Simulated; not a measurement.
# C(001) (Cmme bulk, slab 10 Å thick) with one adsorbed B in a 2 × 2 cell: simulated STM, part 2 of 4

Aim: relax C(001) (Cmme bulk, slab 10 Å thick) with one adsorbed B in a 2 × 2 cell, then simulate its STM images at several biases, and see how charge moves on adsorption.

DFT PBE+D3(BJ), scalar-relativistic, plane waves, PAW.

## Step 3: Densities by energy window

The windows are in eV from the zero of bias; a denser mesh resolves them.

File input.yaml:

```yaml
crystal:
  lattice:
    - [4.91219188, 0.0, 0.0]
    - [-2.45609594, 4.25412364, 0.0]
    - [0.0, 0.0, 31.564915581]
  atoms:
    - { symbol: C, position: [0.29168973, 0.08337946, 0.3168074369] }
    - { symbol: C, position: [0.29168973, 0.58337946, 0.3168074369] }
    - { symbol: C, position: [0.79168973, 0.08337946, 0.3168074369] }
    - { symbol: C, position: [0.79168973, 0.58337946, 0.3168074369] }
    - { symbol: C, position: [0.45831027, 0.41662054, 0.3168074369] }
    - { symbol: C, position: [0.45831027, 0.91662054, 0.3168074369] }
    - { symbol: C, position: [0.95831027, 0.41662054, 0.3168074369] }
    - { symbol: C, position: [0.95831027, 0.91662054, 0.3168074369] }
    - { symbol: C, position: [0.04168973, 0.08337946, 0.4318607362] }
    - { symbol: C, position: [0.04168973, 0.58337946, 0.4318607362] }
    - { symbol: C, position: [0.54168973, 0.08337946, 0.4318607362] }
    - { symbol: C, position: [0.54168973, 0.58337946, 0.4318607362] }
    - { symbol: C, position: [0.20831027, 0.41662054, 0.4318607362] }
    - { symbol: C, position: [0.20831027, 0.91662054, 0.4318607362] }
    - { symbol: C, position: [0.70831027, 0.41662054, 0.4318607362] }
    - { symbol: C, position: [0.70831027, 0.91662054, 0.4318607362] }
    - { symbol: C, position: [0.2917117514, 0.0834235028, 0.5393698787] }
    - { symbol: C, position: [0.291694919, 0.5834000762, 0.5393935138] }
    - { symbol: C, position: [0.7916949638, 0.0833899275, 0.5393956953] }
    - { symbol: C, position: [0.7917051572, 0.5834000762, 0.5393935138] }
    - { symbol: C, position: [0.4582882486, 0.4165764972, 0.5393698787] }
    - { symbol: C, position: [0.458305081, 0.9165999238, 0.5393935138] }
    - { symbol: C, position: [0.9583050362, 0.4166100725, 0.5393956953] }
    - { symbol: C, position: [0.9582948428, 0.9165999238, 0.5393935138] }
    - { symbol: C, position: [0.0422825724, 0.0828677902, 0.6471075538] }
    - { symbol: C, position: [0.0424671003, 0.5849342006, 0.6470580024] }
    - { symbol: C, position: [0.5405852178, 0.0828677902, 0.6471075538] }
    - { symbol: C, position: [0.5417563683, 0.5835127366, 0.6472201834] }
    - { symbol: C, position: [0.2094147822, 0.4171322098, 0.6471075538] }
    - { symbol: C, position: [0.2082436317, 0.9164872634, 0.6472201834] }
    - { symbol: C, position: [0.7077174276, 0.4171322098, 0.6471075538] }
    - { symbol: C, position: [0.7075328997, 0.9150657994, 0.6470580024] }
    - { symbol: B, position: [0.875, 0.25, 0.7038091748] }
basis:
  ecutwfc: 600.0
  fft_grid_basis: typed
kpoints:
  mp_grid: { grid: [15, 15, 1] }
hamiltonian:
  xc: pbe
  dispersion: d3bj
  pseudopotentials: { kind: paw }
scf:
  occupations: { method: gaussian, width: 0.1 }
output:
  forces: true
  eigenvalues: true
  band_densities:
    - { e_range: [-2.0, -1.0] }
    - { e_range: [-1.0, -0.5] }
    - { e_range: [-0.5, -0.25] }
    - { e_range: [-0.25, 0.0] }
    - { e_range: [0.0, 0.25] }
    - { e_range: [0.25, 0.5] }
    - { e_range: [0.5, 1.0] }
    - { e_range: [1.0, 1.5] }
  band_residual_tolerance: 1.0e-05
  write_potential: true
  elf: true
  write_density: true
  volumetric_format: npy
efield:
  axis: 3
  dipole_correction: true
  ramp_width: 0.04
checkpoint:
  read: start.run
  write: ck
  compress: false
  write_wavefunctions: false
  write_every: 100000
```

The run is started by

```
$ dft run input.yaml --threads 4 --pin off --max-ram 8847MiB --backend cpu --events-out ev --progress --plain --runs-dir out
```

Output:

```text
Warning: checkpoint.read: spin treatment differs: saved collinear, current unpolarized; the saved charge density seeds this run and the saved magnetisation is not carried: this deck is unpolarised; the saved density holds an absolute magnetisation of 1.9e-5 μB; saved orbitals and DFT+U occupations are not carried; the saved PAW projector densities are carried summed over spin
Warning: RAYON_NUM_THREADS=4 ignored (pool sized by the plan → 4); use --threads N
Engine: dft, aarch64-unknown-linux-gnu
Pseudopotentials: kind: paw
Pseudopotential: C, paw, valence charge 4, recommended cutoff 420 eV (normal), C.paw
Pseudopotential: B, paw, valence charge 3, recommended cutoff 420 eV (normal), B.paw
Functional definition: PBE
  parameter kappa = 0.804
  parameter beta = 0.06672455060314922
  exchange = pbe_x(kappa = kappa, mu = beta*pi^2/3)
  correlation = pbe_c(beta = beta)
Crystal: 33 atoms, lattice volume = 659.614 Å³
Basis set: ecut = 600 eV, 21919 PW (Γ), exchange–correlation on 80×80×512 points (8 copies of the dense FFT grid, shifted against one another)
Bands: 99, of which v1, the nominal top of the filled ones, is band 66 counted from 1 (65 counted from 0)
Symmetry: 4 space group operations
Space group: Cmm2 (ITA 35), of the structure as read, at distance tolerance 8.7e-5 Å
k-points: 64 of 225
Non-local potential: C, projectors of the file, l = 0: 2, l = 1: 2, l = 2: 1
Non-local potential: B, projectors of the file, l = 0: 2, l = 1: 2, l = 2: 1
PAW form: soft (Blöchl's): semilocal exchange-correlation on the pseudo side does not see the compensation charge
PAW one-centre angular grid: C, 110 points (default); XC on 64 Gauss nodes
PAW one-centre angular grid: B, 110 points (default); XC on 64 Gauss nodes
Initial density: read from a saved state, or passed on in memory by an earlier SCF of this step, an earlier step, the calling program or the single point that the run made first
Initial wavefunctions: pseudopotential atomic-orbital guess
Functional: x = pbe(κ = 0.804, μ = 0.2195149727645171), c = pbe(β = 0.06672455060314922)
iter 1 solved again at ethr=1.18e-5 eV; its pass at ethr=3.10e-3 eV (dr2=1.54e-2 eV) is discarded
SCF iter   1: F=—  HF=-8184.868953 eV  |F-HF|=—  |Δ(HF+E_count)|=         —  Δρ=7.36e-4  dr2=1.44e-2  ethr=1.18e-5  p=-0.035 e·Å  D=-9.47e-3 V/Å  ΔV_dip=0.30 eV  dr2_dipole=1.18e-3  V_vac-E_F(+/−)=4.47/4.17 eV  ⟨swp⟩=8.5  Hψ=66938  notcnv=0  defer=100
efield: sawtooth ramp at fractional position 0.9800 (handed on by an earlier solve), width 0.0400; the density the first Hamiltonian is built on has a dipole p = -0.035 e·Å; the dipole correction subtracts the counter field D = -9.47e-3 V/Å, which shifts the + side's vacuum level by +0.30 eV against the − side's; the planar-averaged density in the ramp window peaks in size at 1.6e-8 e/Å³
preconditioner: auto → LDOS  [metal: Δε(μ)=0.023 eV  Ē_g=14.583 eV  σ=0.100 eV  W_gap=0.13  n_scr=110 (ndim 8)  ℏωp=16.5 eV  f_vac=0.532  D(μ)=3.60/eV (n_scr^D=8)  β→1.0]
SCF iter   2: F=—  HF=-8184.866289 eV  |F-HF|=—  |Δ(HF+E_count)|=   2.66e-3  Δρ=2.87e-4  dr2=2.38e-3  ethr=1.10e-5  p=-0.035 e·Å  D=-9.58e-3 V/Å  ΔV_dip=0.30 eV  dr2_dipole=6.89e-4  V_vac-E_F(+/−)=4.53/4.22 eV  ⟨swp⟩=2.2  Hψ=8562  notcnv=0  defer=251
SCF iter   3: F=—  HF=-8184.866347 eV  |F-HF|=—  |Δ(HF+E_count)|=   5.78e-5  Δρ=2.53e-4  dr2=2.00e-3  ethr=1.81e-6  p=-0.043 e·Å  D=-1.18e-2 V/Å  ΔV_dip=0.37 eV  dr2_dipole=9.13e-6  V_vac-E_F(+/−)=4.54/4.17 eV  ⟨swp⟩=2.1  Hψ=8586  notcnv=0  defer=288
SCF iter   4: F=—  HF=-8184.865949 eV  |F-HF|=—  |Δ(HF+E_count)|=   3.98e-4  Δρ=1.04e-4  dr2=2.89e-4  ethr=1.53e-6  p=-0.042 e·Å  D=-1.14e-2 V/Å  ΔV_dip=0.36 eV  dr2_dipole=1.72e-5  V_vac-E_F(+/−)=4.55/4.19 eV  ⟨swp⟩=2.0  Hψ=7606  notcnv=0  defer=289
SCF iter   5: F=—  HF=-8184.865906 eV  |F-HF|=—  |Δ(HF+E_count)|=   4.31e-5  Δρ=5.80e-5  dr2=6.49e-5  ethr=2.21e-7  p=-0.043 e·Å  D=-1.17e-2 V/Å  ΔV_dip=0.37 eV  dr2_dipole=5.14e-6  V_vac-E_F(+/−)=4.56/4.19 eV  ⟨swp⟩=2.0  Hψ=7625  notcnv=0  defer=289
SCF iter   6: F=—  HF=-8184.866397 eV  |F-HF|=—  |Δ(HF+E_count)|=   4.91e-4  Δρ=3.60e-5  dr2=2.74e-5  ethr=4.96e-8  p=-0.044 e·Å  D=-1.21e-2 V/Å  ΔV_dip=0.38 eV  dr2_dipole=5.12e-7  V_vac-E_F(+/−)=4.56/4.18 eV  ⟨swp⟩=2.0  Hψ=7717  notcnv=0  defer=270
SCF iter   7: F=—  HF=-8184.866392 eV  |F-HF|=—  |Δ(HF+E_count)|=   5.20e-6  Δρ=1.73e-5  dr2=2.47e-6  ethr=2.09e-8  p=-0.044 e·Å  D=-1.20e-2 V/Å  ΔV_dip=0.38 eV  dr2_dipole=1.31e-8  V_vac-E_F(+/−)=4.57/4.19 eV  ⟨swp⟩=2.0  Hψ=7413  notcnv=0  defer=270
SCF iter   8: F=—  HF=-8184.866393 eV  |F-HF|=—  |Δ(HF+E_count)|=   7.69e-7  Δρ=7.22e-6  dr2=4.63e-7  ethr=1.89e-9  p=-0.044 e·Å  D=-1.20e-2 V/Å  ΔV_dip=0.38 eV  dr2_dipole=1.24e-8  V_vac-E_F(+/−)=4.57/4.19 eV  ⟨swp⟩=2.0  Hψ=8005  notcnv=0  defer=275
SCF iter   9: F=-8184.866393 eV  HF=-8184.866393 eV  |F-HF|=4.69e-8  |Δ(HF+E_count)|=   3.02e-7  Δρ=1.60e-6  dr2=2.46e-8  ethr=7.63e-11  p=-0.044 e·Å  D=-1.20e-2 V/Å  ΔV_dip=0.38 eV  dr2_dipole=4.99e-10  V_vac-E_F(+/−)=4.57/4.19 eV  ⟨swp⟩=43.6  Hψ=80746  notcnv=0
SCF 1 converged in 9 iterations: F = -8184.866393 eV  dr2 = 2.46e-8
WARN: The output density's exchange-correlation potential varies sharply where the density is thin. Do not read a vacuum level from v_tot or v_xc, or from such a field of the output density. On a cell that repeats whose density bears no net charge and no dipole along the vacuum's axis use v_es (v_loc + v_h of the components); under efield.dipole_correction with no amplitude use v_es + v_field, which holds any external_charges[].barrier, or the levels of the report's work_function block, which leave it out; under a non-zero efield.amplitude the vacuum is tilted and has no level; on a cell that repeats and bears such a dipole with no correction it is tilted too, and efield.dipole_correction with no amplitude gives each side of its ramp a level where efield: is served; in a cell that repeats whose density bears a net charge (total_charge, or a fill off its count) it is curved and has none; of a slab under crystal.periodic whose density bears no net charge use v_es, which has a level on each side, short of where the two are joined; of another it falls or rises all the way out and has none; of a slab beside external_charges read slab_vacuum_level instead, which it has where they leave it neutral. The grid or the basis barely resolves most such structure, and the values can differ between equally converged runs; as a rule a tighter scf.convergence.dr2_threshold does not remove it. Where the density itself ripples (under the LDA too) a higher basis.ecutwfc lessens it. The files hold the spikes' plane waves up to the density's cutoff. Files: v_tot_of_output_density and the like, and their columns of v_z.tsv (output.write_potential); v_xc_of_output_density and the like, and their columns of v_comp_z.tsv (output.write_potential_components). Measured: with its Gaussian average of σ = 0.25 Å subtracted twice, the exchange-correlation potential is over 0.1 eV at 791 of the grid points where the equally averaged density (valence and model cores) is under 1e-3 e/Å³, and 0.427 eV at the most among them, at an averaged density of 9.2e-4 e/Å³. The input density's (outcome.potential() and, of a run that writes arrays, v_tot and v_xc) is over 0.1 eV, so measured, at 851 points of its own thin density, 0.422 eV at the most. See output.write_potential in the manual, Limitations
SCF converged after 9 iterations
Free energy (F): -8184.866393 eV
Harris-Foulkes:  -8184.866393 eV  (|F-HF|=4.69e-8)
Internal energy: -8184.848209 eV  (E = F + TS)
E sigma→0 (E₀):  -8184.857301 eV
Entropy (-TS):   -0.018184 eV (-0.551 meV/atom)
Fermi energy:    0.820088 eV
Dipole field:    D = -0.012008 V/Å  (p = -0.043773 e·Å, saw-weighted, corrected)
Work function:   Φ+ = 4.5663 eV   Φ− = 4.1873 eV
Levels:          The Fermi level and band energies are counted from a zero that moves with the ramp; work functions are not
--- Per-component energies (eV) ---
  E_band       = -1124.125759
  E_kinetic    = 2954.790365
  E_local      = -128768.556643  (includes V_loc(G=0)·N_el)
  E_nonlocal   = 894.862326
  E_hartree    = 62977.762919
  E_xc         = -1566.996474
  E_vxc        = -1938.307126  (∫ρ·V_xc dr)
  E_paw        = -3258.753906  (= ΣΔE_a)
  E_vpaw       = -221.883811  (= ΣTr[D̂ρ^β])
  E_aug_tail   = 0.000044  (compensation charges beyond the density's cutoff)
  E_efield     = 0.000263  (sawtooth field / dipole correction)
  E_vefield    = -0.553938  (∫n·V_field dr)
  E_ewald      = 58586.519939
  E_disp       = -4.477042  (pairwise vdW)
  E_smearing   = -0.018184  (= −TS)
  E_closure    = 0.000000  (closes the sum)
  Σ components = -8184.866393   (vs F -8184.866393, Δ=0.00e0)
--- Forces (eV/Å), atoms counted from 1 ---
  atom   1  C      0.00000000    -0.02415481     0.02117433
  atom   2  C     -0.00000246    -0.02415583     0.02117466
  atom   3  C      0.00000000    -0.02415594     0.02117055
  atom   4  C      0.00000246    -0.02415583     0.02117466
  atom   5  C      0.00000000     0.02415481     0.02117433
  atom   6  C      0.00000246     0.02415583     0.02117466
  atom   7  C      0.00000000     0.02415594     0.02117055
  atom   8  C     -0.00000246     0.02415583     0.02117466
  atom   9  C      0.00005586    -0.01762950    -0.02288917
  atom  10  C      0.00000000    -0.01768918    -0.02293133
  atom  11  C     -0.00005586    -0.01762950    -0.02288917
  atom  12  C      0.00000000    -0.01774820    -0.02291009
  atom  13  C      0.00005586     0.01762950    -0.02288917
  atom  14  C      0.00000000     0.01774820    -0.02291009
  atom  15  C     -0.00005586     0.01762950    -0.02288917
  atom  16  C      0.00000000     0.01768918    -0.02293133
  atom  17  C      0.00000000    -0.01600605     0.00203630
  atom  18  C      0.00069707    -0.02285912     0.00671763
  atom  19  C      0.00000000    -0.02534660     0.00081087
  atom  20  C     -0.00069707    -0.02285912     0.00671763
  atom  21  C      0.00000000     0.01600605     0.00203630
  atom  22  C     -0.00069707     0.02285912     0.00671763
  atom  23  C      0.00000000     0.02534660     0.00081087
  atom  24  C      0.00069707     0.02285912     0.00671763
  atom  25  C     -0.08807207     0.03486104    -0.02716678
  atom  26  C      0.00000000    -0.10305541    -0.02951666
  atom  27  C      0.08807207     0.03486104    -0.02716678
  atom  28  C      0.00000000    -0.00878894     0.03993015
  atom  29  C     -0.08807207    -0.03486104    -0.02716678
  atom  30  C      0.00000000     0.00878894     0.03993015
  atom  31  C      0.08807207    -0.03486104    -0.02716678
  atom  32  C      0.00000000     0.10305541    -0.02951666
  atom  33  B      0.00000000     0.00000000     0.06903861
  max |Σ_I F_I| component: 8.78e-5 eV/Å
--- Band table (eV; the first three rows and the last of 64) ---
  k-point 0: bands = ["-19.7980", "-19.1016", "-18.9109", "-18.8133", "-14.5242", "-14.5227", "-14.2282", "-13.8012", "-13.7919", "-13.7895", "-13.7119", "-13.6263", "-13.6262", "-13.6150", "-13.5367", "-13.5367", "-13.5245", "-13.3598", "-13.3453", "-12.7939", "-12.7767", "-12.7750", "-12.6217", "-12.6176", "-12.6176", "-12.5326", "-12.5324", "-12.5324", "-8.6301", "-7.5468", "-6.9822", "-6.5465", "-6.5390", "-6.5259", "-6.4432", "-5.9221", "-5.9218", "-5.9162", "-5.7636", "-5.7636", "-5.7586", "-5.6789", "-5.6789", "-5.6741", "-3.2412", "-3.2192", "-3.1522", "-3.1092", "-3.0579", "-2.5043", "-2.4861", "-2.3446", "-2.3441", "-2.3314", "-2.2599", "-2.2474", "-2.0538", "-1.9232", "-1.9202", "-1.7384", "-1.7381", "-1.6542", "-1.6159", "-1.6159", "-1.2926", "0.5592", "1.3641", "1.5061", "1.9349", "2.2070", "2.2471", "2.3891", "2.4233", "2.4242", "2.4893", "2.4904", "2.8149", "3.1375", "3.1719", "4.2223", "4.3999", "5.1587", "5.2630", "5.7162", "6.0634", "6.7603", "6.9804", "7.3046", "7.3078", "7.7133", "7.9907", "8.0203", "8.0217", "8.0499", "8.1845", "8.1845", "8.2012", "8.2756", "8.2756"]
  k-point 1: bands = ["-19.7716", "-19.0751", "-18.8845", "-18.7869", "-14.8688", "-14.6095", "-14.4095", "-14.1661", "-13.9891", "-13.8984", "-13.8899", "-13.8898", "-13.7225", "-13.7224", "-13.6332", "-13.6332", "-13.4807", "-13.2182", "-12.9966", "-12.6380", "-12.6367", "-12.4737", "-12.4737", "-12.3869", "-12.3869", "-12.3801", "-12.2082", "-12.1194", "-8.6010", "-7.5152", "-6.9510", "-6.6310", "-6.6224", "-6.4993", "-6.4121", "-6.0044", "-6.0041", "-5.8897", "-5.8456", "-5.8456", "-5.7609", "-5.7609", "-5.7321", "-5.6476", "-3.5557", "-3.2440", "-3.2179", "-3.1109", "-2.9271", "-2.6135", "-2.5445", "-2.4533", "-2.4396", "-2.3897", "-2.3690", "-2.3057", "-2.2110", "-1.9690", "-1.9580", "-1.8183", "-1.7441", "-1.7435", "-1.6107", "-1.6107", "-1.4484", "0.6309", "1.5289", "1.5442", "2.1479", "2.2349", "2.2709", "2.4530", "2.4533", "2.5735", "2.5746", "2.5981", "3.0094", "3.0857", "3.1667", "4.2557", "4.4248", "5.2015", "5.2971", "5.7433", "6.1079", "6.8018", "7.0204", "7.3541", "7.4288", "7.7724", "8.0056", "8.0876", "8.1426", "8.1441", "8.2143", "8.3073", "8.3073", "8.3224", "8.3612"]
  k-point 2: bands = ["-19.6924", "-18.9956", "-18.8053", "-18.7078", "-15.4643", "-14.7958", "-14.7766", "-14.6681", "-14.5965", "-14.5053", "-14.0947", "-14.0939", "-13.9226", "-13.9226", "-13.8330", "-13.8330", "-13.0826", "-12.9032", "-12.3107", "-12.3083", "-12.2888", "-12.1399", "-12.1398", "-12.0520", "-12.0520", "-11.6540", "-11.4833", "-11.3950", "-8.5147", "-7.4208", "-6.8830", "-6.8624", "-6.8465", "-6.4200", "-6.3196", "-6.2412", "-6.2409", "-6.0818", "-6.0818", "-5.9969", "-5.9969", "-5.8106", "-5.6530", "-5.5685", "-3.9865", "-3.5323", "-3.3414", "-3.2338", "-2.9304", "-2.9106", "-2.7699", "-2.7118", "-2.6856", "-2.6406", "-2.5568", "-2.4728", "-2.4522", "-2.2353", "-2.0706", "-2.0443", "-1.8445", "-1.7801", "-1.7749", "-1.6018", "-1.6013", "0.7927", "1.6543", "1.9818", "2.3243", "2.3519", "2.5731", "2.5754", "2.7080", "2.7616", "2.7659", "2.9635", "3.1375", "3.1542", "3.5205", "4.3528", "4.4939", "5.3229", "5.3990", "5.8238", "6.2353", "6.9075", "7.1380", "7.4597", "7.7902", "7.9857", "8.0477", "8.2009", "8.2529", "8.3572", "8.3867", "8.4984", "8.4996", "8.6646", "8.6646"]
  k-point 63: bands = ["-18.8317", "-18.1262", "-17.9385", "-17.8426", "-17.2667", "-16.8227", "-16.5702", "-16.3879", "-16.2945", "-16.1886", "-16.0071", "-15.9142", "-13.7067", "-13.0749", "-12.9006", "-12.8112", "-12.6117", "-11.9406", "-11.7728", "-11.6849", "-9.6756", "-9.6522", "-9.2537", "-9.0148", "-8.9667", "-8.8513", "-8.8048", "-8.7648", "-8.7187", "-8.6331", "-8.4695", "-8.3832", "-7.6434", "-7.0884", "-6.4996", "-6.4711", "-6.3922", "-6.3112", "-6.2260", "-6.0211", "-5.8705", "-5.8596", "-5.7003", "-5.6153", "-5.5956", "-5.4182", "-5.2892", "-5.2596", "-5.1747", "-5.0067", "-4.8602", "-4.5146", "-4.3801", "-4.2197", "-4.1350", "-4.0961", "-4.0221", "-3.6078", "-3.5708", "-3.1629", "-2.1743", "-1.7645", "-0.9664", "-0.5424", "-0.1895", "0.4830", "1.5893", "1.8227", "1.9745", "2.3965", "2.8253", "3.2904", "4.6423", "5.1280", "5.2058", "5.3652", "5.5189", "5.5572", "5.6977", "5.9492", "6.1197", "6.4449", "6.5216", "6.8353", "7.4190", "7.6545", "7.8686", "8.0530", "8.1732", "8.1824", "8.4037", "8.4969", "8.7436", "8.8428", "8.8690", "8.9611", "9.0195", "9.0848", "9.2644"]
--- Band densities, each state counted as filled ---
  window                                       electrons  max residual (eV)  cut levels
  e_range: [-2, -1]                             2.400000             3.1e-9           0
  e_range: [-1, -0.5]                           0.533333             1.6e-9           0
  e_range: [-0.5, -0.25]                        0.311111             1.6e-9           0
  e_range: [-0.25, 0]                           0.604444             5.4e-9           0
  e_range: [0, 0.25]                            0.568889             3.3e-6           0
  e_range: [0.25, 0.5]                          0.764444             3.1e-6           0
  e_range: [0.5, 1]                             0.995556             3.5e-6           0
  e_range: [1, 1.5]                             2.551111             3.4e-6           0
```

Run time: 7.9 min. Hardware: 4 threads of Arm Neoverse V1, shared host; peak memory 6 GiB.

Read from this run: work function 4.57 eV (top face), 4.19 eV (bottom face); dipole along +c -0.044 e·Å per cell.

band_densities.tsv:

```
# window	n_electrons	max_residual_ev	n_cut_levels
# fermi_ev = 0.820088
# range_zeros_ev = 0.820088
# range_zeros_ev: from where a range's energies are measured, in spin up and in spin down where the run solves two channels
e_range_-2_-1	2.400000	3.142e-9	0
e_range_-1_-0.5	0.533333	1.631e-9	0
e_range_-0.5_-0.25	0.311111	1.581e-9	0
e_range_-0.25_0	0.604444	5.403e-9	0
e_range_0_0.25	0.568889	3.294e-6	0
e_range_0.25_0.5	0.764444	3.127e-6	0
e_range_0.5_1	0.995556	3.471e-6	0
e_range_1_1.5	2.551111	3.393e-6	0
```

(Continued in part 3 of 4.)
